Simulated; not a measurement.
# MoS2: the cell at several levels of theory

How does the equilibrium cell of MoS2 (2H-MoS2 type) depend on the functional? It is relaxed with PBE-D3(BJ) and r2SCAN+rVV10.

Code: an electronic-structure code. PAW datasets, plane waves, zero pressure. Computed at 0 K without zero-point motion; spin polarisation is off.

**1. The cell**

This is the cell as the run starts from it, not yet at rest; its lengths are not the crystal's.

Space group P6_3/mmc (No. 194), hexagonal; conventional cell a = 3.468 Å, c = 12.608 Å, 21.89 Å³ an atom. Near Mo stand 6 S at 2.62 Å; near S stand 3 Mo at 2.62 Å.

Structure file:

```xyz
6
Lattice="3.4682 0.0000 0.0000 -1.7341 3.0035 0.0000 0.0000 0.0000 12.6075" Properties=species:S:1:pos:R:3 pbc="T T T"
Mo    0.0000    2.0024    3.1519
Mo    1.7341    1.0012    9.4556
S     1.7341    1.0012    4.8450
S     1.7341    1.0012    1.4588
S     0.0000    2.0024   11.1488
S     0.0000    2.0024    7.7625
```

**2. Relaxation with PBE-D3(BJ)**

input.yaml

```yaml
crystal:
  lattice:
    - [3.46818458, 0.0, 0.0]
    - [-1.73409229, 3.0035359513, 0.0]
    - [0.0, 0.0, 12.60751792]
  atoms:
    - { symbol: Mo, position: [0.3333333333, 0.6666666667, 0.25] }
    - { symbol: Mo, position: [0.6666666667, 0.3333333333, 0.75] }
    - { symbol: S, position: [0.6666666667, 0.3333333333, 0.3842952269] }
    - { symbol: S, position: [0.6666666667, 0.3333333333, 0.1157047731] }
    - { symbol: S, position: [0.3333333333, 0.6666666667, 0.8842952269] }
    - { symbol: S, position: [0.3333333333, 0.6666666667, 0.6157047731] }
kpoints:
  mp_grid: { grid: [12, 12, 2] }
hamiltonian:
  xc: pbe
  dispersion: d3bj
scf:
  occupations: { method: fermi_dirac, width: 0.02 }
relax:
  f_tol: 0.005
  cell: {}
```

Run with:

```sh
$ dft run input.yaml --threads 2 --pin off --max-ram 20275MiB --backend cpu --events-out ev --progress --plain --runs-dir out
```

After this run come: Relaxation with r2SCAN+rVV10.

Before running it: what results should come out? Wanted: for each run, a; c; volume; space group; SCF geometries.

The runs gave:

| level | a (Å) | c (Å) | volume (Å³/atom) | space group | SCF geometries |
| --- | --- | --- | --- | --- | --- |
| PBE-D3(BJ) | 3.149 | 12.089 | 17.304 | P6_3/mmc | 7 |
| r2SCAN+rVV10 | 3.173 | 12.436 | 18.072 | P6_3/mmc | 7 |

**Reading.** The first relaxation changed the volume by -20.9 % from the start. PBE-D3(BJ) gives the smallest cell and r2SCAN+rVV10 the largest; they differ by 4.4 % in volume, a mean of 1.5 % in length. A measured c is 12.32 Å (quoted in “Pressure coefficients for direct optical transitions in MoS2, MoSe2, WS2, and WSe2 crystals and semiconductor to metal transitions”, 2016, pmc:4877596); the misses are PBE-D3(BJ) -1.9 %, r2SCAN+rVV10 +0.9 %. The calculation is for a static lattice, without the thermal expansion and zero-point motion that a measured cell holds.

**Sources of the measured values.**

“Pressure coefficients for direct optical transitions in MoS2, MoSe2, WS2, and WSe2 crystals and semiconductor to metal transitions”, 2016, pmc:4877596 quotes, for a bulk crystal of MoS2: lattice constant c 12.32 Å.

Wall times with 6 atoms in the input: PBE-D3(BJ) relaxation, 16 s; r2SCAN+rVV10 relaxation, 53 s. They ran on 2 threads of AMD EPYC 7R13 (Zen 3). The times give a sense of scale, and aren't a controlled comparison. The hosts were shared, and the program was a development build.
